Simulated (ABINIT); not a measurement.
Wanted: the native input for an ABINIT 10.8.3 (patched build) run.

- Task: band structure
- Functional: PBEsol
- Potentials or basis: PseudoDojo NC SR PBEsol v0.4.1 standard
- Cutoff: 1143 eV
- k mesh: 10 × 10 × 10
- Occupations: fermi-dirac, width 0.05 eV
- Spin: no spin polarisation

ZrNbN2:

```
CELL_PARAMETERS angstrom
1.61160 0.93046 5.17270
-1.61160 0.93046 5.17270
0.00000 -1.86092 5.17270
ATOMIC_POSITIONS crystal
Nb 0.00000 0.00000 0.00000
Zr 0.50000 0.50000 0.50000
N 0.25078 0.25078 0.25078
N 0.74922 0.74922 0.74922
```

The cell comes from a database or a generator and needn't be the stable form of this composition.

These files were run (other wordings do the same):

run.abi

```
ndtset 2

pp_dirpath "./"
pseudos "Nb.upf, Zr.upf, N.upf"

acell 3*1.0
rprim
     3.0454846176     1.7583113638     9.7749911478
    -3.0454846176     1.7583113638     9.7749911478
     0.0000000000    -3.5166227276     9.7749911478
ntypat 3
znucl 41 40 7
natom 4
typat 1 2 3 3
xred
     0.0000000000     0.0000000000     0.0000000000
     0.5000000000     0.5000000000     0.5000000000
     0.2507830000     0.2507830000     0.2507830000
     0.7492170000     0.7492170000     0.7492170000

ecut 42.0

ixc -116133

occopt 3
tsmear 0.00183747

nstep 100

iomode 3
prtwf 0
prteig 0
prtebands 0
prtden1 1

kptopt1 1
ngkpt1 10 10 10
nshiftk1 1
shiftk1 0.0 0.0 0.0
nband1 22
tolvrs1 1.0e-10

iscf2 -2
getden2 1
nband2 28
nbdbuf2 4
tolwfr2 1.0e-11
kptopt2 -2
ndivsm2 6
prteig2 1
prtvol2 -3
kptbounds2
     0.0000000000     0.0000000000     0.0000000000
     0.5000000000     0.0000000000     0.0000000000
     0.5000000000     0.1882375317    -0.1882375317
```

Potentials or basis: PseudoDojo NC SR PBEsol v0.4.1 standard.

Launch:

```sh
$ mpirun --bind-to none -np 4 abinit run.abi > log 2>&1
```

It gave:

The pressure is -12.2 GPa and the largest force is 0.091 eV/Å. The band gap on the k mesh is none (metal or under the smearing width) and the valence electrons inside the program's atomic spheres are Nb 9.37; Zr 8.40; N 5.18.

Run time: 4.2 min on 4 MPI ranks on Arm Neoverse V2, with other jobs on the host, peak memory 0.72 GiB a rank.
